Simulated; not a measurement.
# TiC: response to strain

TiC is deformed so: equal xx and yy strain of +1 %. What stress and forces result, by LAPW, PAW and all-electron datasets made for the crystal?

Computed with an electronic-structure code (DFT PBE, scalar-relativistic, unless a step's input says otherwise).

**1. The structure to begin with**

It takes space group Fm-3m (No. 225, cubic). The conventional cell has a = 4.328 Å, b = 4.328 Å, c = 4.328 Å, α = 90.00°, β = 90.00°, γ = 90.00°. Ti (site symmetry m-3m) is surrounded by 6 C at 2.16 Å. Around C (site symmetry m-3m) lie 6 Ti at 2.16 Å.

Coordinates:

```
Ti C
1.0
     0.00000    2.16400    2.16400
     2.16400    0.00000    2.16400
     2.16400    2.16400    0.00000
Ti C
1 1
Direct
  0.00000 0.00000 0.00000
  0.50000 0.50000 0.50000
```

Atoms are numbered in the order of the input: Ti1, C2.

**2. After the deformation**

Space group Fm-3m before, I4/mmm after.

**3. LAPW, all electrons**

Contents of input.yaml:

```yaml
crystal:
  lattice:
    - [0.0, 2.18564, 2.164]
    - [2.18564, 0.0, 2.164]
    - [2.18564, 2.18564, 0.0]
  atoms:
    - { symbol: Ti, position: [0.0, 0.0, 0.0] }
    - { symbol: C, position: [0.5, 0.5, 0.5] }
kpoints:
  mp_grid: { grid: [16, 16, 16] }
  band_path:
    path:
      - [0.0, 0.0, 0.0]
      - [0.0, 0.5, 0.5]
      - [0.25, 0.75, 0.5]
      - [0.0, 0.5, 0.0]
      - [0.0, 0.0, 0.0]
      - [0.5, 0.5, 0.0]
      - [0.3775125, 0.6224875, 0.0]
      - [-0.3775125, 0.3775125, 0.0]
      - [0.0, 0.0, 0.0]
    npoints: 5
scf:
  occupations: { method: fermi_dirac, width: 0.03 }
hamiltonian:
  xc: pbe
  pseudopotentials: { kind: all_electron, lapw: { basis_error: 0.001 } }
output:
  forces: true
  stress: true
  eigenvalues: true
```

The run is started by

```
$ dft run input.yaml --threads 1 --pin off --max-ram 3072MiB --backend cpu --events-out ev --progress --plain --runs-dir out
```

The log of the run, cut to the lines that bear on the results:

```text
LAPW: plane waves up to 9.061 Å⁻¹, error target 1.0e-3 eV per atom; small_component_spin mean_spin; C in spheres of 0.939 Å, 6 of its electrons in bands, Dirac shells []; Ti in spheres of 1.225 Å, 18 of its electrons in bands, Dirac shells []
[...]
Pseudopotentials: kind: all_electron
Pseudopotential: Ti, LAPW, valence charge 18, Koelling and Harmon's equation, gaussian nucleus
Pseudopotential: C, LAPW, valence charge 6, Koelling and Harmon's equation, gaussian nucleus
Functional definition: PBE
[...]
Crystal: 2 atoms, lattice volume = 20.675 Å³
Basis set: ecut = 312.7756528912126 eV, 259 PW (Γ), exchange–correlation at level 2
Bands: 16, of which v1, the nominal top of the filled ones, is band 12 counted from 1 (11 counted from 0)
Symmetry: 16 space group operations
Space group: I4/mmm (ITA 139), of the structure as read, at distance tolerance 2.7e-5 Å
k-points: 349 of 4096
[...]
SCF iter   1: F=—  HF=-24274.165729 eV  |F-HF|=—  |Δ(HF+E_count)|=         —  Δρ=1.58e-1  dr2=6.45e0  ethr=2.69e-2  ⟨swp⟩=2.0  Hψ=34753  notcnv=0
[...]
the basis was enlarged: its passes take 111.5 KiB over the memory plan, 1 of 1 planned eigensolver slots
[...]
SCF iter   9: F=-24271.853285 eV  HF=-24271.853285 eV  |F-HF|=1.53e-10  |Δ(HF+E_count)|=   7.04e-8  Δρ=5.36e-7  dr2=5.85e-11  ethr=3.82e-10  ⟨swp⟩=2.0  Hψ=15901  notcnv=0
[...]
NSCF: frozen V_eff on 41 k-points
SCF converged after 9 iterations
Free energy (F): -24271.853285 eV
[...]
E sigma→0 (E₀):  -24271.852645 eV
Entropy (-TS):   -0.001279 eV (-0.640 meV/atom)
Fermi energy:    14.822381 eV
[...]
--- Forces (eV/Å), atoms counted from 1 ---
  atom   1  Ti     0.00000000     0.00000000     0.00000000
  atom   2  C      0.00000000     0.00000000    -0.00000000
[...]
--- Stress (GPa, compression-positive) ---
       -5.131497       0.000000       0.000000
        0.000000      -5.131497       0.000000
        0.000000       0.000000      -1.661442
  P = ⅓ Tr σ = -3.9748 GPa (-39.748 kbar)
--- Band table (eV; the first three rows and the last of 349) ---
  k-point 0: bands = ["-423.4208", "-423.4208", "-423.4116", "-249.8676", "-41.7728", "-17.8207", "-17.8207", "-17.8075", "2.5105", "15.4959", "15.4959", "15.5676", "16.4699", "16.4699", "16.4772", "16.5042"]
[...]
```

It took 29 s on 1 thread of Intel Xeon Platinum 8488C (Sapphire Rapids), shared host; peak memory 0.68 GiB.

Read from it: pressure -3.97 GPa; no gap.

**4. PAW on the default files**

Contents of input.yaml:

```yaml
crystal:
  lattice:
    - [0.0, 2.18564, 2.164]
    - [2.18564, 0.0, 2.164]
    - [2.18564, 2.18564, 0.0]
  atoms:
    - { symbol: Ti, position: [0.0, 0.0, 0.0] }
    - { symbol: C, position: [0.5, 0.5, 0.5] }
kpoints:
  mp_grid: { grid: [16, 16, 16] }
scf:
  occupations: { method: fermi_dirac, width: 0.03 }
hamiltonian:
  xc: pbe
  pseudopotentials: { kind: paw }
output:
  forces: true
  stress: true
  eigenvalues: true
  efg: { contact_densities: true }
  write_density: true
  write_potential: true
  elf: true
  volumetric_format: npy
```

The run is started by

```
$ dft run input.yaml --threads 1 --pin off --max-ram 3072MiB --backend cpu --events-out ev --progress --plain --runs-dir out
```

The log of the run, cut to the lines that bear on the results:

```text
[...]
Pseudopotentials: kind: paw
Pseudopotential: Ti, paw, valence charge 12, recommended cutoff 420 eV (normal)
Pseudopotential: C, paw, valence charge 4, recommended cutoff 420 eV (normal)
Functional definition: PBE
[...]
Crystal: 2 atoms, lattice volume = 20.675 Å³
Basis set: ecut = 420 eV, 411 PW (Γ), exchange–correlation on 48×48×48 points (8 copies of the dense FFT grid, shifted against one another)
Bands: 12, of which v1, the nominal top of the filled ones, is band 8 counted from 1 (7 counted from 0)
Symmetry: 16 space group operations
Space group: I4/mmm (ITA 139), of the structure as read, at distance tolerance 2.7e-5 Å
k-points: 349 of 4096
[...]
SCF iter   1: F=—  HF=-2752.266471 eV  |F-HF|=—  |Δ(HF+E_count)|=         —  Δρ=3.67e-3  dr2=1.82e-3  ethr=1.77e-3  ⟨swp⟩=4.3  Hψ=20033  notcnv=0
[...]
Fermi energy:    14.390159 eV
[...]
--- Forces (eV/Å), atoms counted from 1 ---
  atom   1  Ti    -0.00000000    -0.00000000    -0.00000000
  atom   2  C      0.00000000     0.00000000    -0.00000000
[...]
--- Stress (GPa, compression-positive) ---
       -5.101575       0.000000       0.000000
        0.000000      -5.101575       0.000000
        0.000000       0.000000      -1.637131
  P = ⅓ Tr σ = -3.9468 GPa (-39.468 kbar)
--- PAW observables at the nuclei: V_zz in 10²¹ V/m², potentials from the cell's mean, atoms counted from 1 ---
  atom   1  Ti V_zz =    -0.832791   η = 0.0000   by run symmetry: allowed
            electrostatic potential = -2532.616987 V   contact ρ = 56786.224556 e/Å³
  atom   2  C  V_zz =    -0.115830   η = 0.0000   by run symmetry: allowed
            electrostatic potential = -421.876359 V   contact ρ = 869.904137 e/Å³
--- Band table (eV; the first three rows and the last of 349) ---
  k-point 0: bands = ["-42.2029", "-18.2493", "-18.2493", "-18.2361", "2.0763", "15.0641", "15.0641", "15.1358", "16.0370", "16.0370", "16.0466", "16.0712"]
[...]
```

Run time: 7.4 s. Hardware: 1 thread of Intel Xeon Platinum 8488C (Sapphire Rapids), shared host; peak memory 0.46 GiB.

This run gives: pressure -3.95 GPa; no gap; Vzz Ti1 -0.83 (η = 0.00), C2 -0.12 (η = 0.00) (10²¹ V/m²).

The fields are shown in the conventional cell of this run's space group, carried over from its grid by interpolation.

Density in a lattice plane of the grid's cell (edges 3.09 and 4.33 Å, at 0.000 of the third edge), which holds Ti and C.

Ten even steps from ' ' (0.13 e/Å³) to '@' (10.12 e/Å³):
```
@@%%**==..                  ..==**%%
**++==::                      ::==++
::::..                          ..::
                                    
                                    
                                    
                                    
......                          ....
........                      ......
........                      ......
........                      ......
......                          ....
                                    
                                    
                                    
                                    
::::..                          ..::
**++==::                      ::==++
@@%%**==..                  ..==**%%
@@@@##==::                  ::==##@@
```
Columns run along the first of these edges and rows up along the second, over one cell in 18 and 20 even steps from the bottom left corner. Atoms in the plane (fractional): Ti at (0.00, 0.00), C at (0.00, 0.50).

ELF in the same plane.

Ten even steps from ' ' (0.00) to '@' (0.78):
```
..--**##++::....::::::....::++##**--
**####**--..  ..::::::..  ..--**####
####**--..    ..::::::..    ..--**##
====--..........::::::..........--==
====--------::::::::::::::--------==
%%%%####**++==--::::::--==++**####%%
@@@@@@@@@@%%**==::::::==**%%@@@@@@@@
##%%@@@@@@@@##++--::--++##@@@@@@@@%%
..--**@@@@@@%%++--::--++%%@@@@@@**--
  ..++%%@@@@%%++--::--++%%@@@@%%++..
..--**@@@@@@%%++--::--++%%@@@@@@**--
##%%@@@@@@@@##++--::--++##@@@@@@@@%%
@@@@@@@@@@%%**==::::::==**%%@@@@@@@@
%%%%####**++==--::::::--==++**####%%
====--------::::::::::::::--------==
====--..........::::::..........--==
####**--..    ..::::::..    ..--**##
**####**--..  ..::::::..  ..--**####
..--**##++::....::::::....::++##**--
    ++##**--....::::::....--**##++  
```
Columns run along the first of these edges and rows up along the second, over one cell in 18 and 20 even steps from the bottom left corner. Atoms in the plane (fractional): Ti at (0.00, 0.00), C at (0.00, 0.50).

Both are smooth fields of the valence electrons: close to the nuclei they are not physical.

Outside the cores ELF peaks at 0.80 in the shell around C, 0.7 Å from C.

**5. All-electron PAW on datasets made for the crystal**

Changes to input.yaml since step 4:

```diff
@@ -14,3 +14,3 @@
   xc: pbe
-  pseudopotentials: { kind: paw }
+  pseudopotentials: { kind: all_electron, datasets: crystal }
 output:
@@ -20,5 +20 @@
   efg: { contact_densities: true }
-  write_density: true
-  write_potential: true
-  elf: true
-  volumetric_format: npy
```

The run is started by

```
$ dft run input.yaml --threads 1 --pin off --max-ram 3072MiB --backend cpu --events-out ev --progress --plain --runs-dir out
```

The log of the run, cut to the lines that bear on the results:

```text
[...]
Pseudopotentials: kind: all_electron
Pseudopotential: Ti, paw, valence charge 12, recommended cutoff 340 eV (normal), Koelling and Harmon's equation, gaussian nucleus
Pseudopotential: C, paw, valence charge 4, recommended cutoff 340 eV (normal), Koelling and Harmon's equation, gaussian nucleus
Functional definition: PBE
[...]
Crystal: 2 atoms, lattice volume = 20.675 Å³
Basis set: ecut = 340 eV, 299 PW (Γ), exchange–correlation on 40×40×40 points (8 copies of the dense FFT grid, shifted against one another)
Bands: 12, of which v1, the nominal top of the filled ones, is band 8 counted from 1 (7 counted from 0)
Symmetry: 16 space group operations
Space group: I4/mmm (ITA 139), of the structure as read, at distance tolerance 2.7e-5 Å
k-points: 349 of 4096
[...]
--- Forces (eV/Å), atoms counted from 1 ---
  atom   1  Ti    -0.00000000     0.00000000     0.00000000
  atom   2  C      0.00000000     0.00000000     0.00000000
[...]
--- Stress (GPa, compression-positive) ---
       -5.129609       0.000000       0.000000
        0.000000      -5.129609       0.000000
        0.000000       0.000000      -1.660578
  P = ⅓ Tr σ = -3.9733 GPa (-39.733 kbar)
--- PAW observables at the nuclei: V_zz in 10²¹ V/m², potentials from the cell's mean, atoms counted from 1 ---
  atom   1  Ti V_zz =    -0.816819   η = 0.0000   by run symmetry: allowed
            electrostatic potential = -2532.450043 V   contact ρ = 56833.687488 e/Å³
  atom   2  C  V_zz =    -0.114999   η = 0.0000   by run symmetry: allowed
            electrostatic potential = -421.896229 V   contact ρ = 870.053926 e/Å³
--- Band table (eV; the first three rows and the last of 349) ---
  k-point 0: bands = ["-41.7726", "-17.8205", "-17.8205", "-17.8074", "2.5106", "15.4960", "15.4960", "15.5677", "16.4700", "16.4700"]
[...]
```

It took 22 s on 1 thread of Intel Xeon Platinum 8488C (Sapphire Rapids), shared host; peak memory 0.7 GiB.

In short: pressure -3.97 GPa; no gap; Vzz Ti1 -0.82 (η = 0.00), C2 -0.11 (η = 0.00) (10²¹ V/m²).

**6. Stress and forces compared**

Stress (GPa, compression positive):

```
          method     xx     yy     zz    yz    xz    xy
            LAPW  -5.13  -5.13  -1.66  0.00  0.00  0.00
             PAW  -5.10  -5.10  -1.64  0.00  0.00  0.00
crystal datasets  -5.13  -5.13  -1.66  0.00  0.00  0.00
```

```
          method  pressure (GPa)  Vzz Ti1 (10²¹ V/m²)  Vzz C2 (10²¹ V/m²)  SCF cycles, all passes
            LAPW           -3.97                    –                   –                       9
             PAW           -3.95                -0.83               -0.12                       6
crystal datasets           -3.97                -0.82               -0.11                       9
```

**7. Summary of results**

| quantity | value |
| --- | --- |
| pressure | LAPW -3.97, PAW -3.95, crystal datasets -3.97 GPa |
| largest shear or deviatoric stress (LAPW) | 2.31 GPa |

**Reading.** The largest part of the stress beyond the pressure is 2.31 GPa in size, in the zz component; the atoms are carried along and not relaxed. No run of the undeformed cell stands beside it, so the pressure holds what the given cell had before the change. PAW: stress within 0.03 GPa of LAPW. Crystal datasets: stress within 0.01 GPa of LAPW.
